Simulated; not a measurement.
# MoNH+ (sextet): the correlation ladder at a displaced geometry (v1), def2-SVP

Aim: climb from Hartree-Fock through coupled cluster and multireference methods for MoNH+ (sextet) at one geometry and basis, and see what each rung misses.

Method: def2-SVP, core rule «outside noble gas», up to 5 orbitals frozen; program: unnamed code, Gaussian basis.

To be run: UHF; CCSD(T) on ROHF; CCSD(T) on UHF; CISD as a restricted active space (open shells left free, so some higher excitations enter); CCSDT(Q) on ROHF; CCSDT(Q) on UHF; CASSCF and MRCISD+Q, 11 electrons in 11 orbitals; CASSCF and NEVPT2, 11 electrons in 11 orbitals.

13 further runs of the same task are left out: 7 that didn't finish, 6 set aside as unsound or not needed. Runs told in other sessions of the task aren't counted.

### Step 1. The geometry

The geometry is a PBE0/def2-TZVP stationary point (not a proven minimum) with its atoms shifted at random (size 0.040 Å). No spin-orbit coupling is included. Elements past krypton take def2 core potentials.

3 atoms, charge 1, spin multiplicity 6.

Atoms are counted from 1 here; the program's logs count them from 0.

Bond lengths: Mo1–N2 1.930 Å, N2–H3 1.066 Å. Angles: Mo1–N2–H3 175.5°.

In the tables R marks a restricted open-shell determinant and U an unrestricted one; 'valence' is the active space of 11 electrons in 11 orbitals; energies count from the table's Hartree-Fock row.

### Step 2. UHF

File in.yaml:

```yaml
crystal:
  periodic: [false, false, false]
  atoms:
    - {symbol: Mo, position_ang: [-0.015433, -0.009008, 1.641140]}
    - {symbol: N, position_ang: [-0.016266, -0.025151, -0.288713]}
    - {symbol: H, position_ang: [0.031698, 0.034159, -1.352427]}
basis:
  gaussian: {orbitals: def2-SVP}
total_charge: 1
magnetization: {spin_polarized: true, initial_magnetization: 5}
hamiltonian: {xc: hf}
output: {orbitals: {seedname: orbitals}}
```

Launch:

```sh
$ dft run in.yaml --threads 1 --pin off --events-out ev --progress --plain --max-ram 2393MiB
```

The log of the run, cut to the lines that bear on the results:

```text
Functional definition: HF
  name "HF"
  cite "Fock, Z. Phys. 61, 126 (1930) doi:10.1007/BF01340294"
  parent pbe
[...]
522 factors; integrals over basis functions are off by at most 1.1e-3 eV
[...]
mean field -3325.50469063 eV, -122.2100432728 hartree, gradient 9.1e-6 eV, S^2 9.332213; 16 other end points of the search recorded, 0 dependent functions left out
reference -3325.50469063 eV, -122.2100432728 hartree; 13, 8 occupied and 37, 42 virtual orbitals, 522 factors
Total energy: -3325.50469063 eV, -122.2100432728 hartree
```

It took 4.5 s on 1 thread of Arm Neoverse V2, shared host.

From the report: ⟨S²⟩ of the determinant 9.332 (pure sextet: 8.75). The determinant of HF (⟨S²⟩ 9.33) is far from a pure spin state, so its energy mixes those of several spin states; that is harmless only where they are near-degenerate.

### Step 3. CCSD(T) on ROHF

in.yaml: that of step 2 with these lines changed.

```diff
@@ -9,4 +9,3 @@
 total_charge: 1
-magnetization: {spin_polarized: true, initial_magnetization: 5}
-hamiltonian: {xc: hf}
-output: {orbitals: {seedname: orbitals}}
+magnetization: {spin_polarized: false, initial_magnetization: 5}
+correlation: {method: ccsd_t, electrons: outside_noble_gas}
```

Launched as before.

The log of the run, cut to the lines that bear on the results:

```text
Functional definition: HF
  name "HF"
  cite "Fock, Z. Phys. 61, 126 (1930) doi:10.1007/BF01340294"
  parent pbe
[...]
522 factors; integrals over basis functions are off by at most 1.1e-3 eV
[...]
mean field -3325.05221762 eV, -122.1934151961 hartree, gradient 2.0e-10 eV, S^2 8.750000; 34 other end points of the search recorded, 0 dependent functions left out
[...]
determinant -3325.05221762 eV, -122.1934151961 hartree, with singles and doubles -3331.45576199 eV, -122.4287411114 hartree
determinant -3325.05014138 eV, -122.1933388958 hartree, with singles and doubles -3331.45866617 eV, -122.4288478381 hartree
determinant -3324.75999162 eV, -122.1826760888 hartree, with singles and doubles -3330.70729781 eV, -122.4012355599 hartree
determinant -3324.75209914 eV, -122.1823860455 hartree, with singles and doubles -3330.70115648 eV, -122.4010098705 hartree
[...]
determinant -3325.05014138 eV, -122.1933388958 hartree, with singles and doubles -3331.50680852 eV, -122.4306170367 hartree
determinant -3324.53394619 eV, -122.1743690724 hartree, with singles and doubles -3331.47845495 eV, -122.4295750622 hartree
determinant -3324.53394619 eV, -122.1743690724 hartree, with singles and doubles -3331.52278383 eV, -122.4312041186 hartree
unrestricted determinant -3325.50469065 eV, -122.2100432735 hartree, S^2 9.3322
5 core orbitals not correlated: weight in the atoms' cores, before any rotation towards them, 0.996 or more for the frozen orbitals, at most 0.002 for the correlated occupied ones
reference -3325.05014138 eV, -122.1933388958 hartree; 8, 3 occupied and 37, 42 virtual orbitals, 522 factors
second order -5.60847682 eV of doubles, -0.08020715 eV of singles
cycle   1  -6.45666837 eV  change   -1.2e-6 eV  update   4.2e-6
perturbative correction -0.38380022 eV, -0.0141043978 hartree
Total energy: -3331.89060997 eV, -122.4447214797 hartree
```

Run time: 37 s. Hardware: 1 thread of Arm Neoverse V2, shared host.

From the report: correlation -6.8405 eV; T1 0.056; largest double amplitude 0.14.

### Step 4. CCSD(T) on UHF

in.yaml: that of step 3 with these lines changed.

```diff
@@ -9,3 +9,3 @@
 total_charge: 1
-magnetization: {spin_polarized: false, initial_magnetization: 5}
+magnetization: {spin_polarized: true, initial_magnetization: 5}
 correlation: {method: ccsd_t, electrons: outside_noble_gas}
```

Launched as before.

The log of the run, cut to the lines that bear on the results:

```text
Functional definition: HF
  name "HF"
  cite "Fock, Z. Phys. 61, 126 (1930) doi:10.1007/BF01340294"
  parent pbe
[...]
522 factors; integrals over basis functions are off by at most 1.1e-3 eV
[...]
mean field -3325.50469065 eV, -122.2100432735 hartree, gradient 1.8e-10 eV, S^2 9.332213; 39 other end points of the search recorded, 0 dependent functions left out
determinant -3325.50469065 eV, -122.2100432735 hartree, with singles and doubles -3331.52564691 eV, -122.4313093348 hartree
determinant -3325.50297627 eV, -122.2099802712 hartree, with singles and doubles -3331.52449474 eV, -122.4312669933 hartree
determinant -3325.01998763 eV, -122.1922307660 hartree, with singles and doubles -3330.78064286 eV, -122.4039309411 hartree
determinant -3325.01086946 eV, -122.1918956792 hartree, with singles and doubles -3330.79415451 eV, -122.4044274848 hartree
[...]
determinant -3322.59445602 eV, -122.1030941235 hartree, with singles and doubles -3328.06271624 eV, -122.3040489798 hartree
determinant -3322.34630642 eV, -122.0939747937 hartree, with singles and doubles -3328.29880061 eV, -122.3127249206 hartree
determinant -3325.50469065 eV, -122.2100432735 hartree, with singles and doubles -3331.60232516 eV, -122.4341272086 hartree
determinant -3325.50297627 eV, -122.2099802712 hartree, with singles and doubles -3331.60107333 eV, -122.4340812047 hartree
5 core orbitals not correlated: weight in the atoms' cores, before any rotation towards them, 0.994 or more for the frozen orbitals, at most 0.003 for the correlated occupied ones
reference -3325.50469065 eV, -122.2100432735 hartree; 8, 3 occupied and 37, 42 virtual orbitals, 522 factors
second order -4.89064080 eV of doubles, -0.00000000 eV of singles
cycle   1  -6.09763554 eV  change   -1.0e-6 eV  update   3.6e-6
perturbative correction -0.30459399 eV, -0.0111936225 hartree
Total energy: -3331.90692018 eV, -122.4453208689 hartree
```

Run time: 28 s. Hardware: 1 thread of Arm Neoverse V2, shared host.

From the report: ⟨S²⟩ of the determinant 9.332 (pure sextet: 8.75); correlation -6.4022 eV; T1 0.069; largest double amplitude 0.13. The determinant of CCSD(T) (⟨S²⟩ 9.33) is far from a pure spin state, so its energy mixes those of several spin states; high orders of coupled cluster remove much of that, low ones don't.

### Step 5. CISD as a restricted active space (open shells left free, so some higher excitations enter)

in.yaml: that of step 4 with these lines changed.

```diff
@@ -9,3 +9,3 @@
 total_charge: 1
-magnetization: {spin_polarized: true, initial_magnetization: 5}
-correlation: {method: ccsd_t, electrons: outside_noble_gas}
+magnetization: {spin_polarized: false, initial_magnetization: 5}
+correlation: {active_space: {ras: {orbitals: [3, 5, 37], electrons: 11, max_holes: 2, max_particles: 2}, fixed_orbitals: true}}
```

Launched as before.

The log of the run, cut to the lines that bear on the results:

```text
Functional definition: HF
  name "HF"
  cite "Fock, Z. Phys. 61, 126 (1930) doi:10.1007/BF01340294"
  parent pbe
[...]
522 factors; integrals over basis functions are off by at most 1.1e-3 eV
[...]
mean field -3325.05221762 eV, -122.1934151961 hartree, gradient 2.0e-10 eV, S^2 8.750000; 18 other end points of the search recorded, 0 dependent functions left out
reference -3325.05221762 eV, -122.1934151961 hartree; 13, 8 occupied and 37, 42 virtual orbitals, 522 factors
state -3331.02621385 eV, -122.4129555082 hartree
Total energy: -3331.02621385 eV, -122.4129555082 hartree
```

Run time: 25 s. Hardware: 1 thread of Arm Neoverse V2, shared host.

From the report: 310,702 determinants.

### Step 6. CCSDT(Q) on ROHF

in.yaml: that of step 5 with these lines changed.

```diff
@@ -10,2 +10,2 @@
 magnetization: {spin_polarized: false, initial_magnetization: 5}
-correlation: {active_space: {ras: {orbitals: [3, 5, 37], electrons: 11, max_holes: 2, max_particles: 2}, fixed_orbitals: true}}
+correlation: {method: ccsdt_q, electrons: outside_noble_gas}
```

Same command.

The log of the run, cut to the lines that bear on the results:

```text
Functional definition: HF
  name "HF"
  cite "Fock, Z. Phys. 61, 126 (1930) doi:10.1007/BF01340294"
  parent pbe
[...]
887 factors; integrals over basis functions are off by at most 1.3e-7 eV
[...]
mean field -3325.05231687 eV, -122.1934188435 hartree, gradient 1.7e-10 eV, S^2 8.750000; 35 other end points of the search recorded, 0 dependent functions left out
[...]
determinant -3325.05231687 eV, -122.1934188435 hartree, with singles and doubles -3331.45582710 eV, -122.4287435040 hartree
determinant -3325.05024015 eV, -122.1933425254 hartree, with singles and doubles -3331.45873150 eV, -122.4288502388 hartree
determinant -3324.76012678 eV, -122.1826810558 hartree, with singles and doubles -3330.70740083 eV, -122.4012393461 hartree
determinant -3324.75223439 eV, -122.1823910159 hartree, with singles and doubles -3330.70126187 eV, -122.4010137432 hartree
[...]
determinant -3324.53404684 eV, -122.1743727713 hartree, with singles and doubles -3331.47851929 eV, -122.4295774268 hartree
determinant -3324.53404684 eV, -122.1743727713 hartree, with singles and doubles -3331.52284677 eV, -122.4312064317 hartree
unrestricted determinant -3325.50477384 eV, -122.2100463305 hartree, S^2 9.3322
5 core orbitals not correlated: weight in the atoms' cores, before any rotation towards them, 0.996 or more for the frozen orbitals, at most 0.002 for the correlated occupied ones
reference -3325.05024015 eV, -122.1933425254 hartree; 8, 3 occupied and 37, 42 virtual orbitals, 887 factors
second order -5.60845939 eV of doubles, -0.08020574 eV of singles
cycle   1  -5.91628998 eV  change   -2.3e-1 eV  update   1.3e-1
[...]
cycle  51  -7.13959592 eV  change    4.3e-8 eV  update   1.4e-7
perturbative correction -0.10655874 eV, -0.0039159614 hartree
WARN: these amplitudes may be one of several solutions (largest doubles amplitude 0.70, level shift 0.00 eV)
Total energy: -3332.29639481 eV, -122.4596337975 hartree
```

Wall time 1.9 min (1 thread of Arm Neoverse V2, shared host); peak memory 0.54 GiB.

From the report: correlation -7.2462 eV; T1 0.069; largest double amplitude 0.70. The report flags that the cluster equations may have other roots.

### Step 7. CCSDT(Q) on UHF

in.yaml: that of step 6 with these lines changed.

```diff
@@ -9,3 +9,3 @@
 total_charge: 1
-magnetization: {spin_polarized: false, initial_magnetization: 5}
+magnetization: {spin_polarized: true, initial_magnetization: 5}
 correlation: {method: ccsdt_q, electrons: outside_noble_gas}
```

Same command.

The log of the run, cut to the lines that bear on the results:

```text
Functional definition: HF
  name "HF"
  cite "Fock, Z. Phys. 61, 126 (1930) doi:10.1007/BF01340294"
  parent pbe
[...]
887 factors; integrals over basis functions are off by at most 1.3e-7 eV
[...]
mean field -3325.50477384 eV, -122.2100463305 hartree, gradient 2.5e-10 eV, S^2 9.332210; 31 other end points of the search recorded, 0 dependent functions left out
determinant -3325.50477384 eV, -122.2100463305 hartree, with singles and doubles -3331.52570948 eV, -122.4313116342 hartree
determinant -3325.50305964 eV, -122.2099833349 hartree, with singles and doubles -3331.52455716 eV, -122.4312692873 hartree
determinant -3325.02011990 eV, -122.1922356267 hartree, with singles and doubles -3330.78074647 eV, -122.4039347484 hartree
determinant -3325.01100061 eV, -122.1919004991 hartree, with singles and doubles -3330.79426617 eV, -122.4044315883 hartree
[...]
determinant -3322.68497947 eV, -122.1064207986 hartree, with singles and doubles -3329.06219737 eV, -122.3407792338 hartree
determinant -3325.50477384 eV, -122.2100463305 hartree, with singles and doubles -3331.60238639 eV, -122.4341294585 hartree
determinant -3325.50305964 eV, -122.2099833349 hartree, with singles and doubles -3331.60113439 eV, -122.4340834483 hartree
5 core orbitals not correlated: weight in the atoms' cores, before any rotation towards them, 0.994 or more for the frozen orbitals, at most 0.003 for the correlated occupied ones
reference -3325.50477384 eV, -122.2100463305 hartree; 8, 3 occupied and 37, 42 virtual orbitals, 887 factors
second order -4.89062746 eV of doubles, -0.00000000 eV of singles
cycle   1  -5.36575454 eV  change   -4.8e-1 eV  update   9.4e-2
[...]
cycle   8  -6.73934914 eV  change    1.8e-7 eV  update   4.4e-8
perturbative correction -0.12179276 eV, -0.0044758013 hartree
WARN: these amplitudes may be one of several solutions (largest doubles amplitude 0.66, level shift 0.00 eV)
Total energy: -3332.36591574 eV, -122.4621886446 hartree
```

Run time: 2.2 min. Hardware: 1 thread of Arm Neoverse V2, shared host; peak memory 0.65 GiB.

From the report: ⟨S²⟩ of the determinant 9.332 (pure sextet: 8.75); correlation -6.8611 eV; T1 0.072; largest double amplitude 0.66. The determinant of CCSDT(Q) (⟨S²⟩ 9.33) is far from a pure spin state, so its energy mixes those of several spin states; high orders of coupled cluster remove much of that, low ones don't. The report flags that the cluster equations may have other roots.

### Step 8. CASSCF and MRCISD+Q, 11 electrons in 11 orbitals

in.yaml: that of step 7 with these lines changed.

```diff
@@ -9,3 +9,3 @@
 total_charge: 1
-magnetization: {spin_polarized: true, initial_magnetization: 5}
-correlation: {method: ccsdt_q, electrons: outside_noble_gas}
+magnetization: {spin_polarized: false, initial_magnetization: 5}
+correlation: {method: fic_mrcisd_q, electrons: outside_noble_gas, active_space: {window: {electrons: 11, orbitals: 11}, shells: [{species: H, l: s, shell: 1}, {species: Mo, l: s, shell: 5}, {species: Mo, l: d, shell: 4}, {species: "N", l: s, shell: 2}, {species: "N", l: p, shell: 2}]}}
```

Launched as before.

The log of the run, cut to the lines that bear on the results:

```text
Functional definition: HF
  name "HF"
  cite "Fock, Z. Phys. 61, 126 (1930) doi:10.1007/BF01340294"
  parent pbe
[...]
887 factors; integrals over basis functions are off by at most 1.3e-7 eV
[...]
mean field -3325.05231687 eV, -122.1934188435 hartree, gradient 6.1e-6 eV, S^2 8.750000; 18 other end points of the search recorded, 0 dependent functions left out
reference -3325.05231687 eV, -122.1934188435 hartree; 13, 8 occupied and 37, 42 virtual orbitals, 887 factors
state -3327.89664744 eV, -122.2979460642 hartree
contracted CI cycle   1: correlation 0.00000000 eV, 0.0000000000 hartree, residual 1.93e1 eV
contracted CI cycle   2: correlation -3.93802956 eV, -0.1447199169 hartree, residual 3.23e0 eV
contracted CI cycle   3: correlation -4.06065933 eV, -0.1492264780 hartree, residual 6.62e-1 eV
contracted CI cycle   4: correlation -4.06732531 eV, -0.1494714483 hartree, residual 2.12e-1 eV
contracted CI cycle   5: correlation -4.06816045 eV, -0.1495021392 hartree, residual 7.40e-2 eV
contracted CI cycle   6: correlation -4.06824946 eV, -0.1495054100 hartree, residual 2.41e-2 eV
contracted CI cycle   7: correlation -4.06825870 eV, -0.1495057498 hartree, residual 7.62e-3 eV
contracted CI cycle   8: correlation -4.06825964 eV, -0.1495057843 hartree, residual 2.54e-3 eV
contracted CI cycle   9: correlation -4.06825975 eV, -0.1495057882 hartree, residual 8.36e-4 eV
state -3327.89664744 eV, -122.2979460642 hartree; corrected -3332.19830658 eV, -122.4560291215 hartree
Total energy: -3332.19830658 eV, -122.4560291215 hartree
Checks for a lower state left out: starts, orbital_swaps
```

It took 20 s on 1 thread of Arm Neoverse V2, shared host; peak memory 0.95 GiB.

From the report: 13,625 determinants; active occupations 1.98, 1.97, 1.38, 1.37, 1.00, 1.00, 1.00, 0.63, 0.62, 0.03, 0.03.

### Step 9. CASSCF and NEVPT2, 11 electrons in 11 orbitals

File in.yaml:

```yaml
crystal:
  periodic: [false, false, false]
  atoms:
    - {symbol: Mo, position_ang: [-0.015433, -0.009008, 1.641140]}
    - {symbol: N, position_ang: [-0.016266, -0.025151, -0.288713]}
    - {symbol: H, position_ang: [0.031698, 0.034159, -1.352427]}
basis:
  gaussian: {orbitals: def2-SVP}
total_charge: 1
magnetization: {spin_polarized: false, initial_magnetization: 5}
correlation: {method: sc_nevpt2, electrons: outside_noble_gas, active_space: {window: {electrons: 11, orbitals: 11}, shells: [{species: H, l: s, shell: 1}, {species: Mo, l: s, shell: 5}, {species: Mo, l: d, shell: 4}, {species: "N", l: s, shell: 2}, {species: "N", l: p, shell: 2}]}}
```

Same command.

The log of the run, cut to the lines that bear on the results:

```text
Functional definition: HF
  name "HF"
  cite "Fock, Z. Phys. 61, 126 (1930) doi:10.1007/BF01340294"
  parent pbe
[...]
887 factors; integrals over basis functions are off by at most 1.3e-7 eV
[...]
mean field -3325.05231687 eV, -122.1934188435 hartree, gradient 6.1e-6 eV, S^2 8.750000; 18 other end points of the search recorded, 0 dependent functions left out
reference -3325.05231687 eV, -122.1934188435 hartree; 13, 8 occupied and 37, 42 virtual orbitals, 887 factors
state -3327.89664744 eV, -122.2979460642 hartree
state -3327.89664744 eV, -122.2979460642 hartree; corrected -3331.33798680 eV, -122.4244129529 hartree
Total energy: -3331.33798680 eV, -122.4244129529 hartree
Checks for a lower state left out: starts, orbital_swaps
```

It took 13 s on 1 thread of Arm Neoverse V2, shared host.

From the report: 13,625 determinants; active occupations 1.98, 1.97, 1.38, 1.37, 1.00, 1.00, 1.00, 0.63, 0.62, 0.03, 0.03.

### Step 10. How many determinants matter

Natural occupations of the CASSCF valence state about the gap (report; correlated orbitals 1 to 10): 1.979, 1.966, 1.379, 1.374, 1.001, 1.000, 1.000, 0.626, 0.621, 0.028. The count of effectively unpaired electrons, Σ n²(2 − n)², is 5.96; a single determinant of this spin has 5.

### Step 11. The ladder

No level here is safe as a reference; RCCSDT(Q) serves as a yardstick only. Rows without a time are mean-field rows or come out of runs for another level: lower rungs of the coupled-cluster runs, CASSCF and MRCISD of the multireference runs, or the Hartree-Fock search.

Differences are taken before rounding.

```csv
method,energy from the lowest ROHF (meV),from RCCSDT(Q) (meV),time
ROHF,0.0,+7244.2,
UHF,-452.5,+6791.7,
RMP2,-5686.6,+1557.6,
UMP2,-5343.1,+1901.1,
RCCSD,-6454.6,+789.6,
UCCSD,-6550.1,+694.1,
RCCSD(T),-6838.4,+405.8,37 s
UCCSD(T),-6854.7,+389.5,28 s
RCCSDT,-7137.6,+106.6,
UCCSDT,-7191.9,+52.3,
RCCSDT(Q),-7244.2,0,1.9 min
UCCSDT(Q),-7313.7,-69.5,2.2 min
CASSCF valence,-2844.4,+4399.7,
NEVPT2 valence,-6285.8,+958.4,13 s
MRCISD valence,-6912.7,+331.5,
MRCISD+Q valence,-7146.1,+98.1,20 s
```

Among the levels timed on like hardware and quicker than the yardstick, those that no quicker one beats, quickest first: NEVPT2 valence (13 s, +958.4 meV); MRCISD+Q valence (20 s, +98.1 meV).

Not comparable, so not listed: CISD as a restricted active space (open shells left free, so some higher excitations enter) (they don't share determinant, frozen orbitals or solution with the rows shown, or repeat one).

The program flags RCCSDT(Q), UCCSDT(Q) as in doubt (see the logs), so the zero of the table is itself unsure.

### Step 12. What came out

```
                       quantity        value
  RCCSDT(Q) from the ROHF energy   -7.2442 eV
            RMP2 from RCCSDT(Q)  +1557.6 meV
            UMP2 from RCCSDT(Q)  +1901.1 meV
           RCCSD from RCCSDT(Q)   +789.6 meV
        RCCSD(T) from RCCSDT(Q)   +405.8 meV
        UCCSD(T) from RCCSDT(Q)   +389.5 meV
       UCCSDT(Q) from RCCSDT(Q)    -69.5 meV
  NEVPT2 valence from RCCSDT(Q)   +958.4 meV
MRCISD+Q valence from RCCSDT(Q)    +98.1 meV
                  T1 diagnostic        0.056
 effectively unpaired electrons         5.96
```

**Reading.** RCCSD(T) misses by +405.8 meV, 5.6 % of the correlation energy. The occupations show strong static correlation (6.0 unpaired electrons where one determinant has 5). Warnings: spin contamination; large T1 diagnostic.
